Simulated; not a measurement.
# GePH₃ (triplet): PBE, r2SCAN, PBE0, B3LYP, wB97M-V, B2PLYP over vertical spin and charge gaps, cc-pVTZ, part 2 of 3

Gaussian basis; cc-pVTZ, all electrons in the functionals, frozen cores in the correlation of double hybrids and RPA. Earlier steps stand in the parts before.

### Step 13. PBE0, charge 0, singlet

in.yaml reads:

```yaml
crystal:
  periodic: [false, false, false]
  atoms:
    - {symbol: Ge, position_ang: [-0.656484, -0.004808, 0.000881]}
    - {symbol: P, position_ang: [1.655316, 0.012124, -0.002222]}
    - {symbol: H, position_ang: [-1.195968, 1.436850, 0.003923]}
    - {symbol: H, position_ang: [-1.178396, -0.733455, 1.252326]}
    - {symbol: H, position_ang: [-1.181787, -0.729442, -1.251475]}
basis:
  gaussian: {orbitals: cc-pVTZ}
magnetization: {spin_polarized: true, initial_magnetization: 0}
hamiltonian: {xc: {name: PBE0}}
output: {forces: true, orbitals: {seedname: orbitals}}
```

Launch:

```
$ dft run in.yaml --threads 1 --pin off --events-out ev --progress --plain --max-ram 4096MiB --backend cpu
```

The program printed (excerpt; [...] marks lines left out):

```text
Functional definition: PBE0
  name "PBE0"
  cite "Adamo & Barone, J. Chem. Phys. 110, 6158 (1999) doi:10.1063/1.478522"
  cite "Perdew, Burke & Ernzerhof, Phys. Rev. Lett. 77, 3865 (1996) doi:10.1103/PhysRevLett.77.3865"
  parent pbe
[...]
878 factors; their error is unknown
[...]
mean field -65844.47938499 eV, -2419.7399864074 hartree, gradient 9.8e-10 eV, S^2 1.013410; 7 other end points of the search recorded, 0 dependent functions left out
[...]
Atom 1 at     1.655316     0.012124    -0.002222 Å, force    -0.002193     0.000677     0.000004 eV/Å
Atom 2 at    -1.195968     1.436850     0.003923 Å, force     0.006864    -0.016878    -0.000036 eV/Å
Atom 3 at    -1.178396    -0.733455     1.252326 Å, force     0.004266     0.006732    -0.010269 eV/Å
Atom 4 at    -1.181787    -0.729442    -1.251475 Å, force     0.004294     0.006699     0.010279 eV/Å
Dipole moment:    -0.133000    -0.000844     0.000179 e Å
```

It took 69 s on 1 thread of AMD EPYC 7R13, shared host; peak memory 0.47 GiB.

From the report: ⟨S²⟩ of the determinant 1.013 (pure singlet: 0.00). The determinant of PBE0 (⟨S²⟩ 1.01) is far from a pure spin state, so its energy mixes those of several spin states; that is harmless only where they are near-degenerate.

From charge 0, triplet: +7.5 kcal/mol.

Orbitals, density, ELF and potential are computed afterwards from the orbital file.

Frontier orbitals at PBE0/cc-pVTZ (alpha spin), with the share of their density that lies nearest to each atom:

| orbital | energy (eV) | lies on |
| --- | --- | --- |
| HOMO-1 | -8.09 | P2 58 %; Ge1 25 % |
| HOMO | -7.00 | P2 88 % |
| LUMO | -3.41 | P2 87 % |

ELF in a plane through or near 2 of the atoms.

Ten even steps from '0' (0.00) to '9' (0.95):
```
0000000000000000000000000000
0000000000000000000000000000
0000000000000000000000000000
0000000000000024431000000000
0000011110000279986100000000
0001345431101489998300000000
0013567653212599998300000000
0035889876543357886200000000
0157997226872232453100000000
0158981894882757122000000000
0158981684882746122000000000
0157998116872121343100000000
0035889876543357886200000000
0013567653212599998300000000
0001345431001489998300000000
0000011110000279986100000000
0000000000000024431000000000
0000000000000000000000000000
0000000000000000000000000000
0000000000000000000000000000
```
The map spans 9.5 Å across and 7.7 Å up, centred on the molecule. Atoms in the plane (x, y in Å): Ge1 (0.1, 0.0), P2 (-2.2, 0.0).

log10 of the density (e/Å³) in the same plane.

Ten even steps from '0' (-4.0) to '9' (1.9):
```
0000000000000000000000000000
0000000000000001000000000000
0000000000001111111000000000
0000111221112222222110000000
0011223333223334333210000000
0122334444334445444321000000
1123444444444555554321000000
1233455555555566554321100000
2234566666666777654331100000
2244566996667898654331100000
2244566996667898654331100000
2234566666666676654331100000
1233455555555566554321100000
1123444444444555554321000000
0122334444334445444321000000
0011223333223344333210000000
0000111222112222222110000000
0000000000001111111000000000
0000000000000011100000000000
0000000000000000000000000000
```
The map spans 9.5 Å across and 7.7 Å up, centred on the molecule. Atoms in the plane (x, y in Å): Ge1 (0.1, 0.0), P2 (-2.2, 0.0).

On the surface of density 0.002 e/bohr³ the electrostatic potential runs from -0.12 V near P2 to 0.96 V near H5.

The spin density lies nearest to P2 91 % (both signs).

### Step 14. PBE0, charge 0, quintet

in.yaml, as its differences from that of step 13:

```diff
@@ -10,4 +10,4 @@
   gaussian: {orbitals: cc-pVTZ}
-magnetization: {spin_polarized: true, initial_magnetization: 0}
+magnetization: {spin_polarized: true, initial_magnetization: 4}
 hamiltonian: {xc: {name: PBE0}}
-output: {forces: true, orbitals: {seedname: orbitals}}
+output: {orbitals: {seedname: orbitals}}
```

Launch:

```
$ dft run in.yaml --threads 2 --pin off --events-out ev --progress --plain --max-ram 24576MiB --backend cuda --devices 0, --max-vram 18GiB
```

The program printed (excerpt; [...] marks lines left out):

```text
Functional definition: PBE0
  name "PBE0"
  cite "Adamo & Barone, J. Chem. Phys. 110, 6158 (1999) doi:10.1063/1.478522"
  cite "Perdew, Burke & Ernzerhof, Phys. Rev. Lett. 77, 3865 (1996) doi:10.1103/PhysRevLett.77.3865"
  parent pbe
[...]
878 factors; their error is unknown
[...]
mean field -65839.21667895 eV, -2419.5465855275 hartree, gradient 1.8e-5 eV, S^2 6.002313; 0 other end points of the search recorded, 0 dependent functions left out
reference -65839.21670815 eV, -2419.5465866005 hartree; 27, 23 occupied and 92, 96 virtual orbitals, 878 factors
Total energy: -65839.21670815 eV, -2419.5465866005 hartree
```

It took 13 s on 1 × H100 (card shared with other runs) with 2 threads of AMD EPYC 7R13, shared host; peak host memory 0.78 GiB.

From the report: ⟨S²⟩ of the determinant 6.002 (pure quintet: 6.00).

From charge 0, triplet: +128.9 kcal/mol.

### Step 15. PBE0, charge 1, doublet

in.yaml, as its differences from that of step 14:

```diff
@@ -10,3 +10,4 @@
   gaussian: {orbitals: cc-pVTZ}
-magnetization: {spin_polarized: true, initial_magnetization: 4}
+total_charge: 1
+magnetization: {spin_polarized: true, initial_magnetization: 1}
 hamiltonian: {xc: {name: PBE0}}
```

The command is unchanged.

The program printed (excerpt; [...] marks lines left out):

```text
Functional definition: PBE0
  name "PBE0"
  cite "Adamo & Barone, J. Chem. Phys. 110, 6158 (1999) doi:10.1063/1.478522"
  cite "Perdew, Burke & Ernzerhof, Phys. Rev. Lett. 77, 3865 (1996) doi:10.1103/PhysRevLett.77.3865"
  parent pbe
[...]
878 factors; their error is unknown
[...]
mean field -65835.24065904 eV, -2419.4004694908 hartree, gradient 1.9e-6 eV, S^2 0.916563; 9 other end points of the search recorded, 0 dependent functions left out
reference -65835.24068741 eV, -2419.4004705333 hartree; 25, 24 occupied and 94, 95 virtual orbitals, 878 factors
Total energy: -65835.24068741 eV, -2419.4004705333 hartree
```

Run time: 10 s. Hardware: 1 × H100 (card shared with other runs) with 2 threads of AMD EPYC 7R13, shared host; peak host memory 0.79 GiB.

From the report: ⟨S²⟩ of the determinant 0.917 (pure doublet: 0.75).

From charge 0, triplet: +220.5 kcal/mol.

### Step 16. PBE0, charge 1, quartet

in.yaml, as its differences from that of step 15:

```diff
@@ -11,3 +11,3 @@
 total_charge: 1
-magnetization: {spin_polarized: true, initial_magnetization: 1}
+magnetization: {spin_polarized: true, initial_magnetization: 3}
 hamiltonian: {xc: {name: PBE0}}
```

Same command.

The program printed (excerpt; [...] marks lines left out):

```text
Functional definition: PBE0
  name "PBE0"
  cite "Adamo & Barone, J. Chem. Phys. 110, 6158 (1999) doi:10.1063/1.478522"
  cite "Perdew, Burke & Ernzerhof, Phys. Rev. Lett. 77, 3865 (1996) doi:10.1103/PhysRevLett.77.3865"
  parent pbe
[...]
878 factors; their error is unknown
[...]
mean field -65834.86613624 eV, -2419.3867060318 hartree, gradient 3.3e-5 eV, S^2 3.752727; 0 other end points of the search recorded, 0 dependent functions left out
reference -65834.86616573 eV, -2419.3867071155 hartree; 26, 23 occupied and 93, 96 virtual orbitals, 878 factors
Total energy: -65834.86616573 eV, -2419.3867071155 hartree
```

It took 10 s on 1 × H100 (card shared with other runs) with 2 threads of AMD EPYC 7R13, shared host; peak host memory 0.78 GiB.

From the report: ⟨S²⟩ of the determinant 3.753 (pure quartet: 3.75).

From charge 0, triplet: +229.2 kcal/mol.

### Step 17. B3LYP, charge 0, triplet

in.yaml, as its differences from that of step 16:

```diff
@@ -10,5 +10,3 @@
   gaussian: {orbitals: cc-pVTZ}
-total_charge: 1
-magnetization: {spin_polarized: true, initial_magnetization: 3}
-hamiltonian: {xc: {name: PBE0}}
-output: {orbitals: {seedname: orbitals}}
+magnetization: {spin_polarized: true, initial_magnetization: 2}
+hamiltonian: {xc: {name: B3LYP}}
```

Same command.

The program printed (excerpt; [...] marks lines left out):

```text
Functional definition: B3LYP
  name "B3LYP"
  cite "Stephens, Devlin, Chabalowski & Frisch, J. Phys. Chem. 98, 11623 (1994) doi:10.1021/j100096a001"
  cite "Becke, Phys. Rev. A 38, 3098 (1988) doi:10.1103/PhysRevA.38.3098"
  cite "Lee, Yang & Parr, Phys. Rev. B 37, 785 (1988) doi:10.1103/PhysRevB.37.785"
  cite "Vosko, Wilk & Nusair, Can. J. Phys. 58, 1200 (1980) doi:10.1139/p80-159"
[...]
862 factors; their error is unknown
[...]
mean field -65857.36522556 eV, -2420.2135323138 hartree, gradient 2.3e-5 eV, S^2 2.006152; 0 other end points of the search recorded, 0 dependent functions left out
reference -65857.36545754 eV, -2420.2135408389 hartree; 26, 24 occupied and 93, 95 virtual orbitals, 862 factors
Total energy: -65857.36545754 eV, -2420.2135408389 hartree
```

Run time: 9.5 s. Hardware: 1 × H100 (card shared with other runs) with 2 threads of AMD EPYC 7R13, shared host; peak host memory 0.78 GiB.

From the report: ⟨S²⟩ of the determinant 2.006 (pure triplet: 2.00).

### Step 18. B3LYP, charge 0, singlet

in.yaml, as its differences from that of step 17:

```diff
@@ -10,3 +10,3 @@
   gaussian: {orbitals: cc-pVTZ}
-magnetization: {spin_polarized: true, initial_magnetization: 2}
+magnetization: {spin_polarized: true, initial_magnetization: 0}
 hamiltonian: {xc: {name: B3LYP}}
```

Launch:

```
$ dft run in.yaml --threads 1 --pin off --events-out ev --progress --plain --max-ram 4096MiB --backend cpu
```

The program printed (excerpt; [...] marks lines left out):

```text
Functional definition: B3LYP
  name "B3LYP"
  cite "Stephens, Devlin, Chabalowski & Frisch, J. Phys. Chem. 98, 11623 (1994) doi:10.1021/j100096a001"
  cite "Becke, Phys. Rev. A 38, 3098 (1988) doi:10.1103/PhysRevA.38.3098"
  cite "Lee, Yang & Parr, Phys. Rev. B 37, 785 (1988) doi:10.1103/PhysRevB.37.785"
  cite "Vosko, Wilk & Nusair, Can. J. Phys. 58, 1200 (1980) doi:10.1139/p80-159"
[...]
862 factors; their error is unknown
[...]
mean field -65857.09564565 eV, -2420.2036254348 hartree, gradient 4.6e-6 eV, S^2 1.009784; 7 other end points of the search recorded, 0 dependent functions left out
reference -65857.09587714 eV, -2420.2036339419 hartree; 25, 25 occupied and 94, 94 virtual orbitals, 862 factors
Total energy: -65857.09587714 eV, -2420.2036339419 hartree
```

Run time: 36 s. Hardware: 1 thread of AMD EPYC 7R13, shared host; peak memory 0.46 GiB.

From the report: ⟨S²⟩ of the determinant 1.010 (pure singlet: 0.00). The determinant of B3LYP (⟨S²⟩ 1.01) is far from a pure spin state, so its energy mixes those of several spin states; that is harmless only where they are near-degenerate.

From charge 0, triplet: +6.2 kcal/mol.

### Step 19. B3LYP, charge 0, quintet

in.yaml, as its differences from that of step 18:

```diff
@@ -10,3 +10,3 @@
   gaussian: {orbitals: cc-pVTZ}
-magnetization: {spin_polarized: true, initial_magnetization: 0}
+magnetization: {spin_polarized: true, initial_magnetization: 4}
 hamiltonian: {xc: {name: B3LYP}}
```

Launch:

```
$ dft run in.yaml --threads 2 --pin off --events-out ev --progress --plain --max-ram 24576MiB --backend cuda --devices 0, --max-vram 18GiB
```

The program printed (excerpt; [...] marks lines left out):

```text
Functional definition: B3LYP
  name "B3LYP"
  cite "Stephens, Devlin, Chabalowski & Frisch, J. Phys. Chem. 98, 11623 (1994) doi:10.1021/j100096a001"
  cite "Becke, Phys. Rev. A 38, 3098 (1988) doi:10.1103/PhysRevA.38.3098"
  cite "Lee, Yang & Parr, Phys. Rev. B 37, 785 (1988) doi:10.1103/PhysRevB.37.785"
  cite "Vosko, Wilk & Nusair, Can. J. Phys. 58, 1200 (1980) doi:10.1139/p80-159"
[...]
862 factors; their error is unknown
[...]
mean field -65851.70331164 eV, -2420.0054608151 hartree, gradient 7.4e-5 eV, S^2 6.002231; 0 other end points of the search recorded, 0 dependent functions left out
reference -65851.70354024 eV, -2420.0054692161 hartree; 27, 23 occupied and 92, 96 virtual orbitals, 862 factors
Total energy: -65851.70354024 eV, -2420.0054692161 hartree
```

Wall time 11 s (1 × H100 (card shared with other runs) with 2 threads of AMD EPYC 7R13, shared host); peak host memory 0.78 GiB.

From the report: ⟨S²⟩ of the determinant 6.002 (pure quintet: 6.00).

From charge 0, triplet: +130.6 kcal/mol.

### Step 20. B3LYP, charge 1, doublet

in.yaml, as its differences from that of step 19:

```diff
@@ -10,3 +10,4 @@
   gaussian: {orbitals: cc-pVTZ}
-magnetization: {spin_polarized: true, initial_magnetization: 4}
+total_charge: 1
+magnetization: {spin_polarized: true, initial_magnetization: 1}
 hamiltonian: {xc: {name: B3LYP}}
```

The command is unchanged.

The program printed (excerpt; [...] marks lines left out):

```text
Functional definition: B3LYP
  name "B3LYP"
  cite "Stephens, Devlin, Chabalowski & Frisch, J. Phys. Chem. 98, 11623 (1994) doi:10.1021/j100096a001"
  cite "Becke, Phys. Rev. A 38, 3098 (1988) doi:10.1103/PhysRevA.38.3098"
  cite "Lee, Yang & Parr, Phys. Rev. B 37, 785 (1988) doi:10.1103/PhysRevB.37.785"
  cite "Vosko, Wilk & Nusair, Can. J. Phys. 58, 1200 (1980) doi:10.1139/p80-159"
[...]
862 factors; their error is unknown
[...]
mean field -65847.92626617 eV, -2419.8666569544 hartree, gradient 1.6e-6 eV, S^2 0.783737; 9 other end points of the search recorded, 0 dependent functions left out
reference -65847.92649648 eV, -2419.8666654179 hartree; 25, 24 occupied and 94, 95 virtual orbitals, 862 factors
Total energy: -65847.92649648 eV, -2419.8666654179 hartree
```

Wall time 8.5 s (1 × H100 (card shared with other runs) with 2 threads of AMD EPYC 7R13, shared host); peak host memory 0.79 GiB.

From the report: ⟨S²⟩ of the determinant 0.784 (pure doublet: 0.75).

From charge 0, triplet: +217.7 kcal/mol.

### Step 21. B3LYP, charge 1, quartet

in.yaml, as its differences from that of step 20:

```diff
@@ -11,3 +11,3 @@
 total_charge: 1
-magnetization: {spin_polarized: true, initial_magnetization: 1}
+magnetization: {spin_polarized: true, initial_magnetization: 3}
 hamiltonian: {xc: {name: B3LYP}}
```

The command is unchanged.

The program printed (excerpt; [...] marks lines left out):

```text
Functional definition: B3LYP
  name "B3LYP"
  cite "Stephens, Devlin, Chabalowski & Frisch, J. Phys. Chem. 98, 11623 (1994) doi:10.1021/j100096a001"
  cite "Becke, Phys. Rev. A 38, 3098 (1988) doi:10.1103/PhysRevA.38.3098"
  cite "Lee, Yang & Parr, Phys. Rev. B 37, 785 (1988) doi:10.1103/PhysRevB.37.785"
  cite "Vosko, Wilk & Nusair, Can. J. Phys. 58, 1200 (1980) doi:10.1139/p80-159"
[...]
862 factors; their error is unknown
[...]
mean field -65847.36010614 eV, -2419.8458509569 hartree, gradient 2.6e-5 eV, S^2 3.752851; 0 other end points of the search recorded, 0 dependent functions left out
reference -65847.36033762 eV, -2419.8458594636 hartree; 26, 23 occupied and 93, 96 virtual orbitals, 862 factors
Total energy: -65847.36033762 eV, -2419.8458594636 hartree
```

It took 9 s on 1 × H100 (card shared with other runs) with 2 threads of AMD EPYC 7R13, shared host; peak host memory 0.78 GiB.

From the report: ⟨S²⟩ of the determinant 3.753 (pure quartet: 3.75).

From charge 0, triplet: +230.7 kcal/mol.

### Step 22. wB97M-V, charge 0, triplet

in.yaml, as its differences from that of step 21:

```diff
@@ -10,4 +10,4 @@
   gaussian: {orbitals: cc-pVTZ}
-total_charge: 1
-magnetization: {spin_polarized: true, initial_magnetization: 3}
-hamiltonian: {xc: {name: B3LYP}}
+magnetization: {spin_polarized: true, initial_magnetization: 2}
+hamiltonian: {xc: {name: wB97M-V}}
+output: {forces: true, orbitals: {seedname: orbitals}}
```

The command is unchanged.

The program printed:

```text
Functional definition: wB97M-V
  name "wB97M-V"
  cite "Mardirossian & Head-Gordon, J. Chem. Phys. 144, 214110 (2016) doi:10.1063/1.4952647"
  cite "Becke, J. Chem. Phys. 107, 8554 (1997) doi:10.1063/1.475007"
  cite "Vydrov & Van Voorhis, J. Chem. Phys. 133, 244103 (2010) doi:10.1063/1.3521275"
  # Of w^i u^j: cxij and so on, Table III.
  parameter omega = 0.3/bohr
  parameter cx = 0.15
  parameter cx01 = 1.007
  parameter cx10 = 0.259
  parameter css00 = 0.443
  parameter css04 = -1.437
  parameter css10 = -4.535
  parameter css20 = -3.390
  parameter css43 = 4.278
  parameter cos00 = 1.000
  parameter cos10 = 1.358
  parameter cos20 = 2.924
  parameter cos21 = -8.812
  parameter cos60 = -1.390
  parameter cos61 = 9.142
  parameter b = 6.0
  parameter c = 0.01
  gx(w, u) = 1 - cx + cx01*u + cx10*w
  gss(w, u) = css00 + css04*u^4 + css10*w + css20*w^2 + css43*w^4*u^3
  gos(w, u) = cos00 + cos10*w + (cos20 + cos21*u)*w^2 + (cos60 + cos61*u)*w^6
  exchange = spin_sum(e_x_unif_sr(omega)*gx(b97_w, b97_u_x)) + cx*exact_x_sr(omega) + exact_x_lr(omega)
  correlation = spin_sum(e_c_pw_mod_same_spin*gss(b97_w, b97_u_same))
      + integral(e_c_pw_mod_opposite_spin*gos(b97_w_opposite, b97_u_opposite)) + vv10(b, c)
852 factors; their error is unknown
179 factors; integrals over basis functions are off by at most 3.9e-5 eV
mean field evaluation 1: about -65850.8121 eV, gradient 8.8e0 eV
mean field evaluation 2: about -65851.1035 eV, gradient 5.8e0 eV
mean field evaluation 4: about -65851.1967 eV, gradient 2.3e-1 eV
mean field evaluation 8: about -65851.3672 eV, gradient 3.3e-2 eV
mean field evaluation 16: about -65851.3673 eV, gradient 5.5e-5 eV
mean field -65851.36725152 eV, -2419.9931108334 hartree, gradient 5.5e-5 eV, S^2 2.004806; 0 other end points of the search recorded, 0 dependent functions left out
the calculation of the forces begins
reference -65851.36729339 eV, -2419.9931123721 hartree; 26, 24 occupied and 93, 95 virtual orbitals, 852 factors
Total energy: -65851.36729339 eV, -2419.9931123721 hartree
Atom 0 at    -0.656484    -0.004808     0.000881 Å, force    -0.141096    -0.001134     0.000189 eV/Å
Atom 1 at     1.655316     0.012124    -0.002222 Å, force    -0.009780    -0.000028     0.000013 eV/Å
Atom 2 at    -1.195968     1.436850     0.003923 Å, force     0.051318    -0.135066    -0.000286 eV/Å
Atom 3 at    -1.178396    -0.733455     1.252326 Å, force     0.049621     0.068302    -0.117286 eV/Å
Atom 4 at    -1.181787    -0.729442    -1.251475 Å, force     0.049938     0.067926     0.117369 eV/Å
Dipole moment:    -0.105967    -0.000774     0.000142 e Å
```

Run time: 19 s. Hardware: 1 × H100 (card shared with other runs) with 2 threads of AMD EPYC 7R13, shared host; peak host memory 0.87 GiB.

From the report: ⟨S²⟩ of the determinant 2.005 (pure triplet: 2.00).

### Step 23. wB97M-V, charge 0, quintet

in.yaml, as its differences from that of step 22:

```diff
@@ -10,4 +10,4 @@
   gaussian: {orbitals: cc-pVTZ}
-magnetization: {spin_polarized: true, initial_magnetization: 2}
+magnetization: {spin_polarized: true, initial_magnetization: 4}
 hamiltonian: {xc: {name: wB97M-V}}
-output: {forces: true, orbitals: {seedname: orbitals}}
+output: {orbitals: {seedname: orbitals}}
```

Launched as before.

The program printed (excerpt; [...] marks lines left out):

```text
Functional definition: wB97M-V
  name "wB97M-V"
  cite "Mardirossian & Head-Gordon, J. Chem. Phys. 144, 214110 (2016) doi:10.1063/1.4952647"
  cite "Becke, J. Chem. Phys. 107, 8554 (1997) doi:10.1063/1.475007"
  cite "Vydrov & Van Voorhis, J. Chem. Phys. 133, 244103 (2010) doi:10.1063/1.3521275"
  # Of w^i u^j: cxij and so on, Table III.
[...]
  gx(w, u) = 1 - cx + cx01*u + cx10*w
[...]
      + integral(e_c_pw_mod_opposite_spin*gos(b97_w_opposite, b97_u_opposite)) + vv10(b, c)
852 factors; their error is unknown
179 factors; integrals over basis functions are off by at most 3.9e-5 eV
[...]
mean field -65845.67092973 eV, -2419.7837748687 hartree, gradient 5.5e-5 eV, S^2 6.002111; 0 other end points of the search recorded, 0 dependent functions left out
reference -65845.67097096 eV, -2419.7837763840 hartree; 27, 23 occupied and 92, 96 virtual orbitals, 852 factors
Total energy: -65845.67097096 eV, -2419.7837763840 hartree
```

Run time: 16 s. Hardware: 1 × H100 (card shared with other runs) with 2 threads of AMD EPYC 7R13, shared host; peak host memory 0.86 GiB.

From the report: ⟨S²⟩ of the determinant 6.002 (pure quintet: 6.00).

From charge 0, triplet: +131.4 kcal/mol.

### Step 24. wB97M-V, charge 1, doublet

in.yaml, as its differences from that of step 23:

```diff
@@ -10,3 +10,4 @@
   gaussian: {orbitals: cc-pVTZ}
-magnetization: {spin_polarized: true, initial_magnetization: 4}
+total_charge: 1
+magnetization: {spin_polarized: true, initial_magnetization: 1}
 hamiltonian: {xc: {name: wB97M-V}}
```

Same command.

The program printed (excerpt; [...] marks lines left out):

```text
Functional definition: wB97M-V
  name "wB97M-V"
  cite "Mardirossian & Head-Gordon, J. Chem. Phys. 144, 214110 (2016) doi:10.1063/1.4952647"
  cite "Becke, J. Chem. Phys. 107, 8554 (1997) doi:10.1063/1.475007"
  cite "Vydrov & Van Voorhis, J. Chem. Phys. 133, 244103 (2010) doi:10.1063/1.3521275"
  # Of w^i u^j: cxij and so on, Table III.
[...]
  gx(w, u) = 1 - cx + cx01*u + cx10*w
[...]
      + integral(e_c_pw_mod_opposite_spin*gos(b97_w_opposite, b97_u_opposite)) + vv10(b, c)
852 factors; their error is unknown
179 factors; integrals over basis functions are off by at most 3.9e-5 eV
[...]
mean field -65841.98111835 eV, -2419.6481768015 hartree, gradient 2.8e-6 eV, S^2 0.754026; 7 other end points of the search recorded, 0 dependent functions left out
reference -65841.98116217 eV, -2419.6481784118 hartree; 25, 24 occupied and 94, 95 virtual orbitals, 852 factors
Total energy: -65841.98116217 eV, -2419.6481784118 hartree
```

Run time: 14 s. Hardware: 1 × H100 (card shared with other runs) with 2 threads of AMD EPYC 7R13, shared host; peak host memory 0.89 GiB.

From the report: ⟨S²⟩ of the determinant 0.754 (pure doublet: 0.75).

From charge 0, triplet: +216.4 kcal/mol.

(Continued in part 3 of 3.)
